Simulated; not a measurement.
# GeH3 (doublet): correlated methods under varied settings at scale of all distances = 1.309

What do other methods and options give for GeH3 (doublet) at this geometry, and how long do they take?

Program: an electronic-structure code, Gaussian basis. Level of theory: the settings change from run to run. These are calculated values, not measurements.

20 further runs of the same task are left out: 2 for a known fault of the program, 12 that didn't finish, 6 set aside as unsound or not needed.

## 1. The system

The geometry derives from a PBE0/def2-TZVP stationary point (not a proven minimum). All distances are scaled together. No spin-orbit coupling is included. The filled d shell of Ge may be among the frozen orbitals whatever the setting's name suggests; the logs give the count.

4 atoms, charge 0, spin multiplicity 2.

Atoms are counted from 1 here; the program's logs count them from 0.

No contacts short enough for the rule that draws bonds.

Geometry (Å):

```xyz
4

Ge    0.0000    0.0000   -0.0245
H     1.9177    0.0221    0.5924
H    -0.9795    1.6508    0.5870
H    -0.9414   -1.6726    0.5875
```

## 2. CASCI(3,6)/6-31G

in.yaml

```yaml
crystal:
  periodic: [false, false, false]
  atoms:
    - {symbol: Ge, position_ang: [0.000044, -0.000004, -0.024517]}
    - {symbol: H, position_ang: [1.917693, 0.022107, 0.592418]}
    - {symbol: H, position_ang: [-0.979505, 1.650771, 0.586960]}
    - {symbol: H, position_ang: [-0.941368, -1.672612, 0.587528]}
basis:
  gaussian: {orbitals: 6-31G}
magnetization: {spin_polarized: false, initial_magnetization: 1}
correlation: {active_space: {window: {electrons: 3, orbitals: 6}, fixed_orbitals: true}}
scf: {lower_state_search: off}
```

Command:

```console
$ dft run in.yaml --threads 1 --pin off --events-out ev --progress --plain --max-ram 2393MiB
```

The program printed:

```text
Functional definition: HF
  name "HF"
  cite "Fock, Z. Phys. 61, 126 (1930) doi:10.1007/BF01340294"
  parent pbe
  exchange = exact_x
  correlation = 0
these checks for a lower state are left out or cut short: stability, starts, cluster_reference, orbital_swaps, neighbouring_geometries, increment
346 factors; integrals over basis functions are off by at most 5.4e-4 eV
mean field evaluation 1: about -56506.6092 eV, gradient 6.0e0 eV
mean field evaluation 2: about -56506.6308 eV, gradient 6.1e0 eV
mean field evaluation 4: about -56507.0047 eV, gradient 1.2e0 eV
mean field evaluation 8: about -56507.0303 eV, gradient 8.3e-2 eV
mean field -56507.03048956 eV, -2076.5950686506 hartree, gradient 2.0e-6 eV, S^2 0.750000; 0 other end points of the search recorded, 0 dependent functions left out
reference -56507.03048956 eV, -2076.5950686506 hartree; 18, 17 occupied and 17, 18 virtual orbitals, 346 factors
state -56507.43924534 eV, -2076.6100901481 hartree
WARN: the results are in doubt because the space or a class takes a part of the degenerate orbitals at -11.1272 eV
Total energy: -56507.43924534 eV, -2076.6100901481 hartree
In doubt: the space or a class takes a part of the degenerate orbitals at -11.1272 eV
Checks for a lower state left out: stability, starts, cluster_reference, orbital_swaps, neighbouring_geometries, increment
```

It took 0.27 s on 1 thread of Arm Neoverse V1, shared host.

From the report: 55 determinants; active occupations 1.95, 1.00, 0.04, 0.01, 0.00, 0.00. The program marks this result as in doubt; its last lines say why.

## 3. CASCI(5,5)/6-31G

Edit in.yaml of step 2 so:

```diff
@@ -10,3 +10,2 @@
 magnetization: {spin_polarized: false, initial_magnetization: 1}
-correlation: {active_space: {window: {electrons: 3, orbitals: 6}, fixed_orbitals: true}}
-scf: {lower_state_search: off}
+correlation: {active_space: {window: {electrons: 5, orbitals: 5}, fixed_orbitals: true}}
```

Same command.

The program printed:

```text
Functional definition: HF
  name "HF"
  cite "Fock, Z. Phys. 61, 126 (1930) doi:10.1007/BF01340294"
  parent pbe
  exchange = exact_x
  correlation = 0
346 factors; integrals over basis functions are off by at most 5.4e-4 eV
mean field evaluation 1: about -56506.6092 eV, gradient 6.0e0 eV
mean field evaluation 2: about -56506.6308 eV, gradient 6.1e0 eV
mean field evaluation 4: about -56507.0047 eV, gradient 1.2e0 eV
mean field evaluation 8: about -56507.0303 eV, gradient 8.3e-2 eV
mean field -56507.03048956 eV, -2076.5950686506 hartree, gradient 2.0e-6 eV, S^2 0.750000; 0 other end points of the search recorded, 0 dependent functions left out
reference -56507.03048956 eV, -2076.5950686506 hartree; 18, 17 occupied and 17, 18 virtual orbitals, 346 factors
state -56507.59420369 eV, -2076.6157847627 hartree
WARN: the results are in doubt because the space or a class takes a part of the degenerate orbitals at 3.1179 eV
Total energy: -56507.59420369 eV, -2076.6157847627 hartree
In doubt: the space or a class takes a part of the degenerate orbitals at 3.1179 eV
```

Wall time 0.3 s (1 thread of Arm Neoverse V1, shared host).

From the report: 48 determinants; active occupations 1.97, 1.96, 1.00, 0.04, 0.03. The program marks this result as in doubt; its last lines say why.

## 4. NEVPT2(3,5)/STO-3G

Edit in.yaml of step 3 so:

```diff
@@ -8,4 +8,6 @@
 basis:
-  gaussian: {orbitals: 6-31G}
+  gaussian: {orbitals: STO-3G, fitting: {mean_field: def2-universal-jkfit}, point_charges: [{charge: 1.00, position_ang: [4.495, -0.251, 0.692]}]}
 magnetization: {spin_polarized: false, initial_magnetization: 1}
-correlation: {active_space: {window: {electrons: 5, orbitals: 5}, fixed_orbitals: true}}
+correlation: {method: sc_nevpt2, electrons: outside_noble_gas, active_space: {window: {electrons: 3, orbitals: 5}, states: [{multiplicity: 2, weights: [1, 0.5]}]}}
+scf: {lower_state_search: full}
+output: {forces: true}
```

The command is unchanged.

The program printed:

```text
Functional definition: HF
  name "HF"
  cite "Fock, Z. Phys. 61, 126 (1930) doi:10.1007/BF01340294"
  parent pbe
  exchange = exact_x
  correlation = 0
320 factors; integrals over basis functions are off by at most 1.6e-2 eV
mean field evaluation 1: about -55869.6601 eV, gradient 9.4e0 eV
mean field evaluation 2: about -55870.6576 eV, gradient 3.3e0 eV
mean field evaluation 4: about -55870.8467 eV, gradient 1.3e-1 eV
mean field evaluation 8: about -55843.7521 eV, gradient 2.3e1 eV
mean field evaluation 16: about -55870.8470 eV, gradient 3.5e-4 eV
mean field evaluation 32: about -55870.8465 eV, gradient 2.6e-1 eV
mean field -55870.84704700 eV, -2053.2157583569 hartree, gradient 6.2e-7 eV, S^2 0.750000; 3 other end points of the search recorded, 0 dependent functions left out
reference -55870.84704700 eV, -2053.2157583569 hartree; 18, 17 occupied and 3, 4 virtual orbitals, 320 factors
state -55871.59552636 eV, -2053.2432644662 hartree
state -55868.54520311 eV, -2053.1311671542 hartree
state -55871.59552636 eV, -2053.2432644662 hartree; corrected -55872.61331410 eV, -2053.2806674758 hartree
state -55868.54520311 eV, -2053.1311671542 hartree; corrected -55869.45219840 eV, -2053.1644986163 hartree
the calculation of the forces begins
Total energy: -55871.55960887 eV, -2053.2419445226 hartree
Atom 0 at     0.000044    -0.000004    -0.024517 Å, force     1.186472     0.023331     1.827619 eV/Å
Atom 1 at     1.917693     0.022107     0.592418 Å, force    -4.094384    -0.101223    -0.861527 eV/Å
Atom 2 at    -0.979505     1.650771     0.586960 Å, force     1.633799    -2.817781    -0.478986 eV/Å
Atom 3 at    -0.941368    -1.672612     0.587528 Å, force     1.574912     2.857455    -0.477137 eV/Å
Dipole moment:    -0.371258     0.003536    -0.036276 e Å
```

Wall time 0.48 s (1 thread of Arm Neoverse V1, shared host).

From the report: 50 determinants; active occupations (of the averaged states) 1.60, 1.20, 0.11, 0.08, 0.00.

## 5. CCSDT(Q) on UHF/6-31G

in.yaml

```yaml
crystal:
  periodic: [false, false, false]
  atoms:
    - {symbol: Ge, position_ang: [0.000044, -0.000004, -0.024517]}
    - {symbol: H, position_ang: [1.917693, 0.022107, 0.592418]}
    - {symbol: H, position_ang: [-0.979505, 1.650771, 0.586960]}
    - {symbol: H, position_ang: [-0.941368, -1.672612, 0.587528]}
basis:
  gaussian: {orbitals: 6-31G, fitting: {mean_field: def2-universal-jkfit}}
magnetization: {spin_polarized: true, initial_magnetization: 1}
correlation: {method: ccsdt_q, electrons: outside_noble_gas}
accuracy: high
```

Launched as before.

The program printed:

```text
Functional definition: HF
  name "HF"
  cite "Fock, Z. Phys. 61, 126 (1930) doi:10.1007/BF01340294"
  parent pbe
  exchange = exact_x
  correlation = 0
320 factors; integrals over basis functions are off by at most 1.5e-1 eV
mean field evaluation 1: about -56506.6406 eV, gradient 5.1e0 eV
mean field evaluation 2: about -56507.0094 eV, gradient 2.6e0 eV
mean field evaluation 4: about -56507.1129 eV, gradient 5.0e-1 eV
mean field evaluation 8: about -56507.1296 eV, gradient 1.9e-8 eV
mean field evaluation 16: about -56507.0603 eV, gradient 7.1e-1 eV
mean field evaluation 32: about -56504.7327 eV, gradient 8.9e-1 eV
mean field evaluation 64: about -56504.9167 eV, gradient 1.8e0 eV
mean field -56507.12955591 eV, -2076.5987092718 hartree, gradient 1.9e-8 eV, S^2 0.835008; 6 other end points of the search recorded, 0 dependent functions left out
determinant -56507.12955591 eV, -2076.5987092718 hartree, with singles and doubles -56509.74922992 eV, -2076.6949805160 hartree
determinant -56504.79292155 eV, -2076.5128395425 hartree, with singles and doubles -56506.96736577 eV, -2076.5927488938 hartree
determinant -56504.78074279 eV, -2076.5123919814 hartree, with singles and doubles -56506.90101752 eV, -2076.5903106405 hartree
14 core orbitals not correlated: weight in the atoms' cores, before any rotation towards them, 1.000 or more for the frozen orbitals, at most 0.000 for the correlated occupied ones
reference -56507.12955591 eV, -2076.5987092718 hartree; 4, 3 occupied and 17, 18 virtual orbitals, 320 factors
second order -1.62062920 eV of doubles, -0.00000000 eV of singles
cycle   1  -2.12800627 eV  change   -5.1e-1 eV  update   9.0e-2
cycle   2  -2.63312523 eV  change   -5.1e-1 eV  update   5.6e-2
cycle   3  -2.70074603 eV  change   -6.8e-2 eV  update   2.3e-2
cycle   4  -2.73964053 eV  change   -3.9e-2 eV  update   9.7e-3
cycle   5  -2.73726215 eV  change    2.4e-3 eV  update   4.3e-3
cycle   6  -2.73671141 eV  change    5.5e-4 eV  update   2.0e-3
cycle   7  -2.73861993 eV  change   -1.9e-3 eV  update   9.1e-4
cycle   8  -2.73792246 eV  change    7.0e-4 eV  update   4.3e-4
cycle   9  -2.73781807 eV  change    1.0e-4 eV  update   2.0e-4
cycle  10  -2.73799904 eV  change   -1.8e-4 eV  update   9.3e-5
cycle  11  -2.73799401 eV  change    5.0e-6 eV  update   3.9e-5
cycle  12  -2.73797184 eV  change    2.2e-5 eV  update   1.7e-5
cycle  13  -2.73796533 eV  change    6.5e-6 eV  update   6.4e-6
cycle  14  -2.73797193 eV  change   -6.6e-6 eV  update   2.8e-6
cycle  15  -2.73797307 eV  change   -1.1e-6 eV  update   8.4e-7
cycle  16  -2.73797339 eV  change   -3.2e-7 eV  update   4.4e-7
cycle  17  -2.73797346 eV  change   -6.7e-8 eV  update   1.8e-7
cycle  18  -2.73797352 eV  change   -5.9e-8 eV  update   8.4e-8
cycle  19  -2.73797356 eV  change   -4.4e-8 eV  update   3.8e-8
cycle  20  -2.73797360 eV  change   -3.8e-8 eV  update   3.0e-8
cycle  21  -2.73797363 eV  change   -3.3e-8 eV  update   1.4e-8
cycle  22  -2.73797364 eV  change   -8.4e-9 eV  update   5.6e-9
cycle  23  -2.73797364 eV  change  -5.5e-10 eV  update   2.3e-9
cycle  24  -2.73797364 eV  change   4.4e-10 eV  update  9.4e-10
cycle  25  -2.73797364 eV  change  -4.0e-10 eV  update  4.3e-10
perturbative correction -0.00298324 eV, -0.0001096321 hartree
Total energy: -56509.87051279 eV, -2076.6994375792 hartree
```

Wall time 4 s (1 thread of Arm Neoverse V1, shared host).

From the report: ⟨S²⟩ of the determinant 0.835 (pure doublet: 0.75); correlation -2.7410 eV; T1 0.047; largest double amplitude 0.09.

## 6. CASCI(1,3)/6-31G

in.yaml

```yaml
crystal:
  periodic: [false, false, false]
  atoms:
    - {symbol: Ge, position_ang: [0.000044, -0.000004, -0.024517]}
    - {symbol: H, position_ang: [1.917693, 0.022107, 0.592418]}
    - {symbol: H, position_ang: [-0.979505, 1.650771, 0.586960]}
    - {symbol: H, position_ang: [-0.941368, -1.672612, 0.587528]}
basis:
  gaussian: {orbitals: 6-31G}
magnetization: {spin_polarized: false, initial_magnetization: 1}
correlation: {active_space: {window: {electrons: 1, orbitals: 3}, fixed_orbitals: true, states: [{multiplicity: 2, weights: [0.5, 1]}]}}
```

Launched as before.

The program printed:

```text
Functional definition: HF
  name "HF"
  cite "Fock, Z. Phys. 61, 126 (1930) doi:10.1007/BF01340294"
  parent pbe
  exchange = exact_x
  correlation = 0
586 factors; integrals over basis functions are off by at most 5.5e-8 eV
mean field evaluation 1: about -56506.6188 eV, gradient 6.0e0 eV
mean field evaluation 2: about -56506.6306 eV, gradient 6.1e0 eV
mean field evaluation 4: about -56507.0053 eV, gradient 1.2e0 eV
mean field evaluation 8: about -56507.0306 eV, gradient 8.2e-2 eV
mean field -56507.03071873 eV, -2076.5950770722 hartree, gradient 3.7e-6 eV, S^2 0.750000; 0 other end points of the search recorded, 0 dependent functions left out
reference -56507.03071873 eV, -2076.5950770722 hartree; 18, 17 occupied and 17, 18 virtual orbitals, 586 factors
state -56507.03071873 eV, -2076.5950770722 hartree
state -56502.63257571 eV, -2076.4334482973 hartree
WARN: the results are in doubt because the space or a class takes a part of the degenerate orbitals at 3.1175 eV
Total energy: -56504.09862338 eV, -2076.4873245556 hartree
In doubt: the space or a class takes a part of the degenerate orbitals at 3.1175 eV
```

It took 0.36 s on 1 thread of Arm Neoverse V1, shared host.

From the report: 3 determinants; active occupations (of the averaged states) 0.67, 0.33, 0.00. The program marks this result as in doubt; its last lines say why.

## 7. MP2 on UHF/aug-cc-pVDZ

in.yaml

```yaml
crystal:
  periodic: [false, false, false]
  atoms:
    - {symbol: Ge, position_ang: [0.000044, -0.000004, -0.024517]}
    - {symbol: H, position_ang: [1.917693, 0.022107, 0.592418]}
    - {symbol: H, position_ang: [-0.979505, 1.650771, 0.586960]}
    - {symbol: H, position_ang: [-0.941368, -1.672612, 0.587528]}
basis:
  gaussian: {orbitals: aug-cc-pVDZ}
magnetization: {spin_polarized: true, initial_magnetization: 1}
correlation: {method: mp2, electrons: outside_noble_gas}
accuracy: high
output: {forces: true}
```

The command is unchanged.

The program printed:

```text
Functional definition: HF
  name "HF"
  cite "Fock, Z. Phys. 61, 126 (1930) doi:10.1007/BF01340294"
  parent pbe
  exchange = exact_x
  correlation = 0
1251 factors; integrals over basis functions are off by at most 4.4e-9 eV
mean field evaluation 1: about -56515.0507 eV, gradient 6.2e0 eV
mean field evaluation 2: about -56515.0554 eV, gradient 6.2e0 eV
mean field evaluation 4: about -56515.7681 eV, gradient 1.3e0 eV
mean field evaluation 8: about -56515.8273 eV, gradient 2.6e-2 eV
mean field evaluation 16: about -56514.4972 eV, gradient 6.1e0 eV
mean field evaluation 32: about -56515.8273 eV, gradient 1.5e-8 eV
mean field -56515.82729521 eV, -2076.9183452953 hartree, gradient 1.5e-8 eV, S^2 0.835093; 4 other end points of the search recorded, 0 dependent functions left out
14 core orbitals not correlated: weight in the atoms' cores, before any rotation towards them, 1.000 or more for the frozen orbitals, at most 0.000 for the correlated occupied ones
reference -56515.82729521 eV, -2076.9183452953 hartree; 4, 3 occupied and 45, 46 virtual orbitals, 1251 factors
second order -2.71433836 eV of doubles, -0.00000000 eV of singles
the calculation of the forces begins
Total energy: -56518.54163357 eV, -2077.0180953901 hartree
Atom 0 at     0.000044    -0.000004    -0.024517 Å, force    -0.004432     0.000370     2.462387 eV/Å
Atom 1 at     1.917693     0.022107     0.592418 Å, force    -3.110789    -0.035838    -0.826391 eV/Å
Atom 2 at    -0.979505     1.650771     0.586960 Å, force     1.588540    -2.677572    -0.817538 eV/Å
Atom 3 at    -0.941368    -1.672612     0.587528 Å, force     1.526681     2.713040    -0.818459 eV/Å
Dipole moment:     0.000298    -0.000025    -0.165349 e Å
```

It took 4.6 s on 1 thread of Arm Neoverse V1, shared host.

From the report: ⟨S²⟩ of the determinant 0.835 (pure doublet: 0.75).

## 8. CCSD(T) on ROHF/6-31G

Edit in.yaml of step 7 so:

```diff
@@ -8,6 +8,5 @@
 basis:
-  gaussian: {orbitals: aug-cc-pVDZ}
-magnetization: {spin_polarized: true, initial_magnetization: 1}
-correlation: {method: mp2, electrons: outside_noble_gas}
+  gaussian: {orbitals: 6-31G}
+magnetization: {spin_polarized: false, initial_magnetization: 1}
+correlation: {method: ccsd_t, electrons: outside_noble_gas}
 accuracy: high
-output: {forces: true}
```

Same command.

The program printed:

```text
Functional definition: HF
  name "HF"
  cite "Fock, Z. Phys. 61, 126 (1930) doi:10.1007/BF01340294"
  parent pbe
  exchange = exact_x
  correlation = 0
576 factors; integrals over basis functions are off by at most 3.6e-9 eV
mean field evaluation 1: about -56506.6120 eV, gradient 6.0e0 eV
mean field evaluation 2: about -56506.6294 eV, gradient 6.1e0 eV
mean field evaluation 4: about -56507.0049 eV, gradient 1.2e0 eV
mean field evaluation 8: about -56507.0306 eV, gradient 8.2e-2 eV
mean field evaluation 16: about -56506.9271 eV, gradient 3.1e0 eV
mean field evaluation 32: about -56503.6053 eV, gradient 2.7e-1 eV
mean field evaluation 64: about -56503.6033 eV, gradient 4.8e-3 eV
mean field -56507.03071876 eV, -2076.5950770734 hartree, gradient 6.8e-8 eV, S^2 0.750000; 2 other end points of the search recorded, 0 dependent functions left out
mean field evaluation 96: about -56507.1216 eV, gradient 2.6e-1 eV
mean field evaluation 128: about -56506.9068 eV, gradient 1.2e0 eV
determinant -56507.03071876 eV, -2076.5950770734 hartree, with singles and doubles -56509.75343416 eV, -2076.6951350186 hartree
determinant -56503.60331520 eV, -2076.4691223157 hartree, with singles and doubles -56506.97758751 eV, -2076.5931245360 hartree
determinant -56503.53838223 eV, -2076.4667360732 hartree, with singles and doubles -56507.01454788 eV, -2076.5944828044 hartree
14 core orbitals not correlated: weight in the atoms' cores, before any rotation towards them, 1.000 or more for the frozen orbitals, at most 0.000 for the correlated occupied ones
reference -56507.03071876 eV, -2076.5950770734 hartree; 4, 3 occupied and 17, 18 virtual orbitals, 576 factors
second order -1.77374681 eV of doubles, -0.02164491 eV of singles
cycle   1  -2.72224224 eV  change   -5.4e-2 eV  update   9.4e-3
cycle   2  -2.72666253 eV  change   -4.4e-3 eV  update   2.5e-3
cycle   3  -2.72826088 eV  change   -1.6e-3 eV  update   8.7e-4
cycle   4  -2.72870641 eV  change   -4.5e-4 eV  update   2.5e-4
cycle   5  -2.72880582 eV  change   -9.9e-5 eV  update   9.5e-5
cycle   6  -2.72882086 eV  change   -1.5e-5 eV  update   3.8e-5
cycle   7  -2.72880206 eV  change    1.9e-5 eV  update   1.5e-5
cycle   8  -2.72879572 eV  change    6.3e-6 eV  update   6.6e-6
cycle   9  -2.72879603 eV  change   -3.1e-7 eV  update   3.5e-6
cycle  10  -2.72879807 eV  change   -2.0e-6 eV  update   1.6e-6
cycle  11  -2.72879838 eV  change   -3.0e-7 eV  update   6.2e-7
cycle  12  -2.72879839 eV  change   -1.8e-8 eV  update   2.4e-7
cycle  13  -2.72879835 eV  change    4.0e-8 eV  update   1.1e-7
cycle  14  -2.72879842 eV  change   -6.9e-8 eV  update   5.8e-8
cycle  15  -2.72879843 eV  change   -1.0e-8 eV  update   3.7e-8
cycle  16  -2.72879842 eV  change    1.5e-8 eV  update   2.5e-8
cycle  17  -2.72879816 eV  change    2.6e-7 eV  update   9.7e-8
cycle  18  -2.72879800 eV  change    1.6e-7 eV  update   4.4e-8
cycle  19  -2.72879797 eV  change    3.3e-8 eV  update   1.5e-8
cycle  20  -2.72879797 eV  change   -1.6e-9 eV  update   6.1e-9
cycle  21  -2.72879798 eV  change   -5.1e-9 eV  update   2.3e-9
cycle  22  -2.72879798 eV  change  -8.7e-10 eV  update  9.2e-10
cycle  23  -2.72879798 eV  change   5.2e-10 eV  update  4.2e-10
cycle  24  -2.72879798 eV  change   3.3e-10 eV  update  1.8e-10
perturbative correction -0.07189452 eV, -0.0026420747 hartree
Total energy: -56509.83141125 eV, -2076.6980006241 hartree
```

Run time: 1.6 s. Hardware: 1 thread of Arm Neoverse V1, shared host.

From the report: correlation -2.8007 eV; T1 0.019; largest double amplitude 0.08.

[end of part 1 of 2]
